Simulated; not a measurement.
# C₂H₅Te radical: single points with varied inputs

How do the results and run time of C₂H₅Te radical respond when the settings are drawn wide?

Program: an electronic-structure code, Gaussian basis. Level of theory: the settings change from run to run. These are calculated values, not measurements.

1 further run of the same task is left out (for a known fault of the program).

**1. The relaxed structure**

An earlier PBE0-D4 in a triple-zeta def2 set relaxation fixed the geometry. Te takes a core potential in def2 sets; no spin-orbit term is included.

SMILES `[CH2][Te]C`, 8 atoms, charge 0, spin multiplicity 2.

Atoms are counted from 1 here; the program's logs count them from 0.

Bond lengths: C1–Te2 2.028 Å, C1–H4 1.081 Å, C1–H5 1.081 Å, Te2–C3 2.133 Å, C3–H6 1.089 Å, C3–H7 1.088 Å, C3–H8 1.088 Å. Angles: Te2–C1–H4 120.5°, Te2–C1–H5 119.3°, H4–C1–H5 120.2°, C1–Te2–C3 95.8°, Te2–C3–H6 107.6°, Te2–C3–H7 109.2°, Te2–C3–H8 109.2°, H6–C3–H7 109.9°, H6–C3–H8 109.9°, H7–C3–H8 110.9°.

**2. revPBE0/STO-3G**

Options: coordinates scaled by 0.96, a grid of angular degree 11, high accuracy.

Input file in.yaml:

```yaml
crystal:
  periodic: [false, false, false]
  atoms:
    - {symbol: C, position_ang: [-0.734862, 0.894194, -1.186222]}
    - {symbol: Te, position_ang: [0.309176, 1.250977, 0.417461]}
    - {symbol: C, position_ang: [0.594887, -0.713576, 0.917588]}
    - {symbol: H, position_ang: [-0.935225, -0.081458, -1.477969]}
    - {symbol: H, position_ang: [-1.087816, 1.690578, -1.749406]}
    - {symbol: H, position_ang: [1.161306, -0.736974, 1.795864]}
    - {symbol: H, position_ang: [1.113268, -1.192905, 0.148027]}
    - {symbol: H, position_ang: [-0.332318, -1.165554, 1.080993]}
basis:
  gaussian: {orbitals: STO-3G, final_grid: {core_spheres: 5, valence_spheres: 4, degree: 11}}
magnetization: {spin_polarized: true, initial_magnetization: 1}
hamiltonian: {xc: {name: revPBE0}}
accuracy: high
```

On the command line:

```
$ dft run in.yaml --threads 4 --pin off --events-out ev --progress --plain --max-ram 10444MiB
```

Output:

```text
Functional definition: revPBE0
  name "revPBE0"
  cite "Zhang & Yang, Phys. Rev. Lett. 80, 890 (1998) doi:10.1103/PhysRevLett.80.890"
  cite "Adamo & Barone, J. Chem. Phys. 110, 6158 (1999) doi:10.1063/1.478522"
  cite "Perdew, Burke & Ernzerhof, Phys. Rev. Lett. 77, 3865 (1996) doi:10.1103/PhysRevLett.77.3865"
  parameter a = 0.25
  parameter kappa = 1.245
  parameter beta = 0.06672455060314922
  exchange = (1 - a)*pbe_x(kappa = kappa, mu = beta*pi^2/3) + a*exact_x
  correlation = pbe_c(beta = beta)
677 factors; integrals over basis functions are off by at most 4.4e-9 eV
mean field evaluation 1: about -180338.4940 eV, gradient 6.6e0 eV
mean field evaluation 2: about -180338.6508 eV, gradient 6.9e0 eV
mean field evaluation 4: about -180338.9854 eV, gradient 2.1e-1 eV
mean field evaluation 8: about -180338.9029 eV, gradient 3.6e-3 eV
mean field evaluation 16: about -180338.9029 eV, gradient 5.9e-7 eV
mean field -180338.90290113 eV, -6627.3324435178 hartree, gradient 2.8e-8 eV, S^2 0.754202; 0 other end points of the search recorded, 0 dependent functions left out
reference -180338.90290175 eV, -6627.3324435407 hartree; 35, 34 occupied and 7, 8 virtual orbitals, 677 factors
Total energy: -180338.90290175 eV, -6627.3324435407 hartree
```

It took 0.35 s on 4 threads of INTEL XEON PLATINUM 8581C at 2.10GHz, shared host.

⟨S²⟩ 0.754.

**3. B2PLYP/x2c-TZVPPall**

Set apart from the defaults: charge +1, multiplicity 1, atoms shaken by 0.15 Å, a point charge of 0.50 e beside it.

Input file in.yaml:

```yaml
crystal:
  periodic: [false, false, false]
  atoms:
    - {symbol: C, position_ang: [-0.852537, 0.894277, -1.344365]}
    - {symbol: Te, position_ang: [0.380157, 1.286255, 0.436007]}
    - {symbol: C, position_ang: [0.580398, -0.819008, 0.909731]}
    - {symbol: H, position_ang: [-0.889374, -0.182526, -1.815660]}
    - {symbol: H, position_ang: [-1.430432, 2.099094, -2.025513]}
    - {symbol: H, position_ang: [1.387080, -0.701040, 1.933775]}
    - {symbol: H, position_ang: [0.937059, -1.300398, 0.214710]}
    - {symbol: H, position_ang: [-0.319931, -1.147891, 1.054109]}
basis:
  gaussian: {orbitals: x2c-TZVPPall, point_charges: [{charge: 0.50, position_ang: [6.213, -0.753, -0.126]}]}
total_charge: 1
hamiltonian: {xc: {name: B2PLYP}}
output: {forces: true}
```

Same command.

Output:

```text
Functional definition: B2PLYP
  name "B2PLYP"
  cite "Grimme, J. Chem. Phys. 124, 034108 (2006) doi:10.1063/1.2148954"
  cite "Becke, Phys. Rev. A 38, 3098 (1988) doi:10.1103/PhysRevA.38.3098"
  cite "Lee, Yang & Parr, Phys. Rev. B 37, 785 (1988) doi:10.1103/PhysRevB.37.785"
  parameter a = 0.53
  parameter c = 0.27
  exchange = (1 - a)*b88_x + a*exact_x
  correlation = (1 - c)*lyp_c + c*(mp2_os + mp2_ss)
1353 factors; integrals over basis functions are off by at most 1.0e-3 eV
mean field evaluation 1: about -186976.0944 eV, gradient 7.4e1 eV
mean field evaluation 2: about -186976.1470 eV, gradient 7.4e1 eV
mean field evaluation 4: about -186988.9031 eV, gradient 2.0e1 eV
mean field evaluation 8: about -186989.8429 eV, gradient 1.3e0 eV
mean field evaluation 16: about -186989.8533 eV, gradient 1.9e-3 eV
mean field -186989.85332348 eV, -6871.7503633631 hartree, gradient 7.4e-6 eV, S^2 0.000000; 0 other end points of the search recorded, 0 dependent functions left out; unrestricted orbitals would lower it
20 core orbitals not correlated: weight in the atoms' cores, before any rotation towards them, 1.000 or more for the frozen orbitals, at most 0.000 for the correlated occupied ones
reference -186989.85347019 eV, -6871.7503687547 hartree; 14, 14 occupied and 158, 158 virtual orbitals, 1353 factors
second order -27.29246775 eV of doubles, -0.00000000 eV of singles
the calculation of the forces begins
Total energy: -186997.22243649 eV, -6872.0211732710 hartree
Relativity: scalar
Atom 0 at    -0.852537     0.894277    -1.344365 Å, force     0.383873     2.849844    -0.359939 eV/Å
Atom 1 at     0.380157     1.286255     0.436007 Å, force    -2.420234    -1.154791    -3.130330 eV/Å
Atom 2 at     0.580398    -0.819008     0.909731 Å, force     3.700899     7.461896     8.703138 eV/Å
Atom 3 at    -0.889374    -0.182526    -1.815660 Å, force    -0.219083     2.251558     1.002135 eV/Å
Atom 4 at    -1.430432     2.099094    -2.025513 Å, force     1.874686    -4.173373     2.170507 eV/Å
Atom 5 at     1.387080    -0.701040     1.933775 Å, force    -2.833861    -0.969800    -3.094508 eV/Å
Atom 6 at     0.937059    -1.300398     0.214710 Å, force     4.472928    -4.581423    -7.165262 eV/Å
Atom 7 at    -0.319931    -1.147891     1.054109 Å, force    -5.118843    -1.648713     1.890387 eV/Å
Dipole moment:    -0.300533    -0.220479    -0.371325 e Å
```

It took 6.5 s on 4 threads of INTEL XEON PLATINUM 8581C at 2.10GHz, shared host; peak memory 0.66 GiB.

Largest force 12.047 eV/Å.

**4. r2SCAN0/def2-SVP**

This run has D4 dispersion, relativity set to none.

Input file in.yaml:

```yaml
crystal:
  periodic: [false, false, false]
  atoms:
    - {symbol: C, position_ang: [-0.765482, 0.931452, -1.235648]}
    - {symbol: Te, position_ang: [0.322058, 1.303101, 0.434855]}
    - {symbol: C, position_ang: [0.619674, -0.743309, 0.955821]}
    - {symbol: H, position_ang: [-0.974193, -0.084852, -1.539551]}
    - {symbol: H, position_ang: [-1.133141, 1.761019, -1.822297]}
    - {symbol: H, position_ang: [1.209694, -0.767681, 1.870691]}
    - {symbol: H, position_ang: [1.159654, -1.242609, 0.154195]}
    - {symbol: H, position_ang: [-0.346164, -1.214119, 1.126035]}
basis:
  gaussian: {orbitals: def2-SVP}
magnetization: {spin_polarized: true, initial_magnetization: 1}
hamiltonian: {xc: {name: r2SCAN0}, dispersion: d4, pseudopotentials: {relativity: none}}
output: {forces: true}
```

Launched as before.

Output:

```text
Functional definition: r2SCAN0
  name "r2SCAN0"
  cite "Bursch, Neugebauer, Ehlert & Grimme, J. Chem. Phys. 156, 134105 (2022) doi:10.1063/5.0086040"
  cite "Furness, Kaplan, Ning, Perdew & Sun, J. Phys. Chem. Lett. 11, 8208 (2020) doi:10.1021/acs.jpclett.0c02405"
  cite "Furness, Kaplan, Ning, Perdew & Sun, J. Phys. Chem. Lett. 11, 9248 (2020) doi:10.1021/acs.jpclett.0c03077"
  parent r2scan
  parameter a = 0.25
  parameter k0 = 0.174
  parameter k1 = 0.065
  parameter a1 = 4.9479
  exchange = (1 - a)*r2scan_x(k0 = k0, k1 = k1, a1 = a1) + a*exact_x
  correlation = r2scan_c
889 factors; integrals over basis functions are off by at most 1.3e-3 eV
mean field evaluation 1: about -9436.3624 eV, gradient 4.0e1 eV
mean field evaluation 2: about -9416.4294 eV, gradient 5.9e1 eV
mean field evaluation 4: about -9445.2562 eV, gradient 4.6e0 eV
mean field evaluation 8: about -9445.6611 eV, gradient 1.1e0 eV
mean field evaluation 16: about -9445.6820 eV, gradient 3.3e-3 eV
mean field -9445.68204501 eV, -347.1224126407 hartree, gradient 6.8e-5 eV, S^2 0.759457; 0 other end points of the search recorded, 0 dependent functions left out
the calculation of the forces begins
reference -9445.68205247 eV, -347.1224129149 hartree; 21, 20 occupied and 58, 59 virtual orbitals, 889 factors
Total energy: -9445.72273431 eV, -347.1239079451 hartree
Atom 0 at    -0.765482     0.931452    -1.235648 Å, force    -0.079822    -0.057877    -0.119510 eV/Å
Atom 1 at     0.322058     1.303101     0.434855 Å, force     0.208398     0.300382     0.314141 eV/Å
Atom 2 at     0.619674    -0.743309     0.955821 Å, force    -0.019399     0.021753    -0.031305 eV/Å
Atom 3 at    -0.974193    -0.084852    -1.539551 Å, force    -0.057472    -0.216807    -0.084853 eV/Å
Atom 4 at    -1.133141     1.761019    -1.822297 Å, force    -0.085787     0.173756    -0.137600 eV/Å
Atom 5 at     1.209694    -0.767681     1.870691 Å, force     0.081141    -0.021941     0.126145 eV/Å
Atom 6 at     1.159654    -1.242609     0.154195 Å, force     0.084268    -0.101872    -0.103072 eV/Å
Atom 7 at    -0.346164    -1.214119     1.126035 Å, force    -0.131327    -0.097394     0.036054 eV/Å
Dipole moment:     0.036949    -0.219796     0.062796 e Å
```

Run time: 1.6 s. Hardware: 4 threads of INTEL XEON PLATINUM 8581C at 2.10GHz, shared host; peak memory 0.26 GiB.

Largest force 0.482 eV/Å, dipole 1.11 D, ⟨S²⟩ 0.759.

**5. B3LYP5/def2-TZVPP**

Set apart from the defaults: finite nuclei.

Edit in.yaml of step 4 so:

```diff
@@ -12,5 +12,5 @@
 basis:
-  gaussian: {orbitals: def2-SVP}
+  gaussian: {orbitals: def2-TZVPP, nuclear_model: gaussian}
 magnetization: {spin_polarized: true, initial_magnetization: 1}
-hamiltonian: {xc: {name: r2SCAN0}, dispersion: d4, pseudopotentials: {relativity: none}}
+hamiltonian: {xc: {name: B3LYP5}}
 output: {forces: true}
```

Launched as before.

Output:

```text
Functional definition: B3LYP5
  name "B3LYP5"
  cite "Stephens, Devlin, Chabalowski & Frisch, J. Phys. Chem. 98, 11623 (1994) doi:10.1021/j100096a001"
  cite "Becke, Phys. Rev. A 38, 3098 (1988) doi:10.1103/PhysRevA.38.3098"
  cite "Lee, Yang & Parr, Phys. Rev. B 37, 785 (1988) doi:10.1103/PhysRevB.37.785"
  cite "Vosko, Wilk & Nusair, Can. J. Phys. 58, 1200 (1980) doi:10.1139/p80-159"
  parameter a0 = 0.2
  parameter ax = 0.72
  parameter ac = 0.81
  exchange = (1 - a0 - ax)*slater_x + ax*b88_x + a0*exact_x
  correlation = (1 - ac)*vwn5_c + ac*lyp_c
1078 factors; their error is unknown
mean field evaluation 1: about -9429.4537 eV, gradient 5.8e1 eV
mean field evaluation 2: about -9389.9778 eV, gradient 9.0e1 eV
mean field evaluation 4: about -9445.7746 eV, gradient 1.2e1 eV
mean field evaluation 8: about -9446.4209 eV, gradient 1.8e-1 eV
mean field evaluation 16: about -9446.5065 eV, gradient 4.4e-3 eV
mean field -9446.50646775 eV, -347.1527096177 hartree, gradient 3.1e-5 eV, S^2 0.756351; 0 other end points of the search recorded, 0 dependent functions left out
the calculation of the forces begins
reference -9446.50670337 eV, -347.1527182768 hartree; 21, 20 occupied and 161, 162 virtual orbitals, 1078 factors
Total energy: -9446.50670337 eV, -347.1527182768 hartree
Atom 0 at    -0.765482     0.931452    -1.235648 Å, force    -0.187699    -0.044130    -0.287635 eV/Å
Atom 1 at     0.322058     1.303101     0.434855 Å, force     0.107908     0.381333     0.156280 eV/Å
Atom 2 at     0.619674    -0.743309     0.955821 Å, force     0.065896    -0.332865     0.111228 eV/Å
Atom 3 at    -0.974193    -0.084852    -1.539551 Å, force     0.000119     0.069591    -0.001286 eV/Å
Atom 4 at    -1.133141     1.761019    -1.822297 Å, force     0.013643    -0.060317     0.021061 eV/Å
Atom 5 at     1.209694    -0.767681     1.870691 Å, force    -0.030203    -0.022783    -0.046450 eV/Å
Atom 6 at     1.159654    -1.242609     0.154195 Å, force    -0.032643     0.005286     0.054287 eV/Å
Atom 7 at    -0.346164    -1.214119     1.126035 Å, force     0.062979     0.003885    -0.007485 eV/Å
Dipole moment:     0.065761    -0.201376     0.106897 e Å
```

It took 2 s on 4 threads of INTEL XEON PLATINUM 8581C at 2.10GHz, shared host; peak memory 0.46 GiB.

Largest force 0.426 eV/Å, dipole 1.14 D, ⟨S²⟩ 0.756.

**6. B3LYP5/def2-mTZVPP**

This run has charge +1, multiplicity 1.

Edit in.yaml of step 5 so:

```diff
@@ -12,4 +12,4 @@
 basis:
-  gaussian: {orbitals: def2-TZVPP, nuclear_model: gaussian}
-magnetization: {spin_polarized: true, initial_magnetization: 1}
+  gaussian: {orbitals: def2-mTZVPP}
+total_charge: 1
 hamiltonian: {xc: {name: B3LYP5}}
```

Same command.

Output:

```text
Functional definition: B3LYP5
  name "B3LYP5"
  cite "Stephens, Devlin, Chabalowski & Frisch, J. Phys. Chem. 98, 11623 (1994) doi:10.1021/j100096a001"
  cite "Becke, Phys. Rev. A 38, 3098 (1988) doi:10.1103/PhysRevA.38.3098"
  cite "Lee, Yang & Parr, Phys. Rev. B 37, 785 (1988) doi:10.1103/PhysRevB.37.785"
  cite "Vosko, Wilk & Nusair, Can. J. Phys. 58, 1200 (1980) doi:10.1139/p80-159"
  parameter a0 = 0.2
  parameter ax = 0.72
  parameter ac = 0.81
  exchange = (1 - a0 - ax)*slater_x + ax*b88_x + a0*exact_x
  correlation = (1 - ac)*vwn5_c + ac*lyp_c
1015 factors; integrals over basis functions are off by at most 1.1e-3 eV
mean field evaluation 1: about -9414.3706 eV, gradient 9.9e1 eV
mean field evaluation 2: about -9375.8130 eV, gradient 1.3e2 eV
mean field evaluation 4: about -9437.3963 eV, gradient 2.4e1 eV
mean field evaluation 8: about -9439.2904 eV, gradient 1.2e0 eV
mean field evaluation 16: about -9439.2945 eV, gradient 2.3e-5 eV
mean field -9439.29446864 eV, -346.8876735388 hartree, gradient 2.3e-5 eV, S^2 0.000000; 0 other end points of the search recorded, 0 dependent functions left out
the calculation of the forces begins
reference -9439.29468753 eV, -346.8876815829 hartree; 20, 20 occupied and 79, 79 virtual orbitals, 1015 factors
Total energy: -9439.29468753 eV, -346.8876815829 hartree
Atom 0 at    -0.765482     0.931452    -1.235648 Å, force     0.880840     0.398239     1.335925 eV/Å
Atom 1 at     0.322058     1.303101     0.434855 Å, force    -0.875467    -0.018657    -1.338894 eV/Å
Atom 2 at     0.619674    -0.743309     0.955821 Å, force     0.144706    -0.458528     0.227655 eV/Å
Atom 3 at    -0.974193    -0.084852    -1.539551 Å, force    -0.064516    -0.120684    -0.083216 eV/Å
Atom 4 at    -1.133141     1.761019    -1.822297 Å, force    -0.074257     0.102243    -0.120795 eV/Å
Atom 5 at     1.209694    -0.767681     1.870691 Å, force     0.017302     0.030207     0.025286 eV/Å
Atom 6 at     1.159654    -1.242609     0.154195 Å, force     0.036802     0.031330    -0.055421 eV/Å
Atom 7 at    -0.346164    -1.214119     1.126035 Å, force    -0.065410     0.035850     0.009461 eV/Å
Dipole moment:    -0.159816    -0.278204    -0.240012 e Å
```

Wall time 0.9 s (4 threads of INTEL XEON PLATINUM 8581C at 2.10GHz, shared host).

Largest force 1.649 eV/Å.

**7. RPA/def2-mTZVPP**

This run has restricted open-shell orbitals, a point charge of -1.00 e beside it.

Edit in.yaml of step 6 so:

```diff
@@ -12,5 +12,5 @@
 basis:
-  gaussian: {orbitals: def2-mTZVPP}
-total_charge: 1
-hamiltonian: {xc: {name: B3LYP5}}
-output: {forces: true}
+  gaussian: {orbitals: def2-mTZVPP, point_charges: [{charge: -1.00, position_ang: [4.793, 0.026, -0.078]}]}
+magnetization: {spin_polarized: false, initial_magnetization: 1}
+hamiltonian: {xc: {name: PBE}}
+correlation: {method: rpa}
```

Launched as before.

Output:

```text
Functional definition: PBE
  name "PBE"
  cite "Perdew, Burke & Ernzerhof, Phys. Rev. Lett. 77, 3865 (1996) doi:10.1103/PhysRevLett.77.3865"
  parent pbe
  parameter kappa = 0.804
  parameter beta = 0.06672455060314922
  exchange = pbe_x(kappa = kappa, mu = beta*pi^2/3)
  correlation = pbe_c(beta = beta)
1015 factors; integrals over basis functions are off by at most 1.1e-3 eV
mean field evaluation 1: about -9424.3254 eV, gradient 8.7e1 eV
mean field evaluation 2: about -9424.3218 eV, gradient 8.7e1 eV
mean field evaluation 4: about -9440.9697 eV, gradient 3.0e1 eV
mean field evaluation 8: about -9444.4713 eV, gradient 6.4e-1 eV
mean field evaluation 16: about -9444.4720 eV, gradient 1.5e-4 eV
mean field evaluation 32: about -9412.4763 eV, gradient 4.9e1 eV
mean field -9444.47204515 eV, -347.0779459660 hartree, gradient 5.5e-6 eV, S^2 0.750000; 1 other end points of the search recorded, 0 dependent functions left out
mean field evaluation 64: about -9404.5237 eV, gradient 2.9e-3 eV
6 core orbitals not correlated: weight in the atoms' cores, before any rotation towards them, 1.000 or more for the frozen orbitals, at most 0.000 for the correlated occupied ones
reference -9403.36624492 eV, -345.5673356702 hartree; 15, 14 occupied and 78, 79 virtual orbitals, 1015 factors
Total energy: -9423.99402424 eV, -346.3253925782 hartree
```

Wall time 2.1 s (4 threads of INTEL XEON PLATINUM 8581C at 2.10GHz, shared host); peak memory 0.28 GiB.

**8. revPBE/STO-3G**

Options: a grid of angular degree 23, finite nuclei, D4 dispersion, the search for lower states set to off.

Edit in.yaml of step 7 so:

```diff
@@ -12,5 +12,5 @@
 basis:
-  gaussian: {orbitals: def2-mTZVPP, point_charges: [{charge: -1.00, position_ang: [4.793, 0.026, -0.078]}]}
-magnetization: {spin_polarized: false, initial_magnetization: 1}
-hamiltonian: {xc: {name: PBE}}
-correlation: {method: rpa}
+  gaussian: {orbitals: STO-3G, final_grid: {core_spheres: 8, valence_spheres: 7, degree: 23}, nuclear_model: gaussian}
+magnetization: {spin_polarized: true, initial_magnetization: 1}
+hamiltonian: {xc: {name: revPBE}, dispersion: d4}
+scf: {lower_state_search: off}
```

Same command.

Output:

```text
Functional definition: revPBE
  name "revPBE"
  cite "Zhang & Yang, Phys. Rev. Lett. 80, 890 (1998) doi:10.1103/PhysRevLett.80.890"
  cite "Perdew, Burke & Ernzerhof, Phys. Rev. Lett. 77, 3865 (1996) doi:10.1103/PhysRevLett.77.3865"
  parameter kappa = 1.245
  parameter beta = 0.06672455060314922
  exchange = pbe_x(kappa = kappa, mu = beta*pi^2/3)
  correlation = pbe_c(beta = beta)
these checks for a lower state are left out or cut short: stability, starts, cluster_reference, orbital_swaps, neighbouring_geometries, increment
497 factors; integrals over basis functions are off by at most 2.9e-5 eV
mean field evaluation 1: about -180329.7222 eV, gradient 7.5e0 eV
mean field evaluation 2: about -180329.2405 eV, gradient 1.2e1 eV
mean field evaluation 4: about -180330.2919 eV, gradient 4.6e-1 eV
mean field evaluation 8: about -180330.2319 eV, gradient 7.6e-3 eV
mean field -180330.23188570 eV, -6627.0137895783 hartree, gradient 7.0e-6 eV, S^2 0.753456; 0 other end points of the search recorded, 0 dependent functions left out
reference -180330.23191157 eV, -6627.0137905290 hartree; 35, 34 occupied and 7, 8 virtual orbitals, 497 factors
Total energy: -180330.68060454 eV, -6627.0302796913 hartree
Checks for a lower state left out: stability, starts, cluster_reference, orbital_swaps, neighbouring_geometries, increment
```

Wall time 0.25 s (4 threads of INTEL XEON PLATINUM 8581C at 2.10GHz, shared host).

⟨S²⟩ 0.753.

**9. The runs in one table**

| level | charge | multiplicity | geometry | functions | energy (eV) | time |
| --- | --- | --- | --- | --- | --- | --- |
| revPBE0/STO-3G | 0 | 2 | scaled | 42 | -180338.903 | 0.35 s |
| B2PLYP/x2c-TZVPPall | 1 | 1 | shaken, point charge | 192 | -186997.222 | 6.5 s |
| r2SCAN0/def2-SVP | 0 | 2 | relaxed | 79 | -9445.723 | 1.6 s |
| B3LYP5/def2-TZVPP | 0 | 2 | relaxed | 182 | -9446.507 | 2 s |
| B3LYP5/def2-mTZVPP | 1 | 1 | relaxed | 99 | -9439.295 | 0.9 s |
| RPA/def2-mTZVPP | 0 | 2 | relaxed, point charge | 99 | -9423.994 | 2.1 s |
| revPBE/STO-3G | 0 | 2 | relaxed | 42 | -180330.681 | 0.25 s |

**10. Summary of results**

| quantity | value |
| --- | --- |
| runs | 7 |
| quickest | revPBE/STO-3G, 0.25 s |
| slowest | B2PLYP/x2c-TZVPPall, 6.5 s |
| spread of total energies, same state and geometry | 170885.0 eV |
| dipole, same state and geometry | 1.11 to 1.14 D |

Run time spans a factor of 26, from revPBE/STO-3G to B2PLYP/x2c-TZVPPall. The jobs differ in tasks and options as well as level. Total energies at one charge and spin differ by 170885 eV between levels, so only differences within one level mean anything. At the PBE0-D4/def2-TZVP geometry and in the same state, runs without warnings or point charges leave forces up to 0.48 eV/Å (r2SCAN0/def2-SVP).

Hardware used for the timed runs behind this: 4 threads of Intel Xeon Platinum 8581C. The machines were shared with other jobs. The program was a development build.
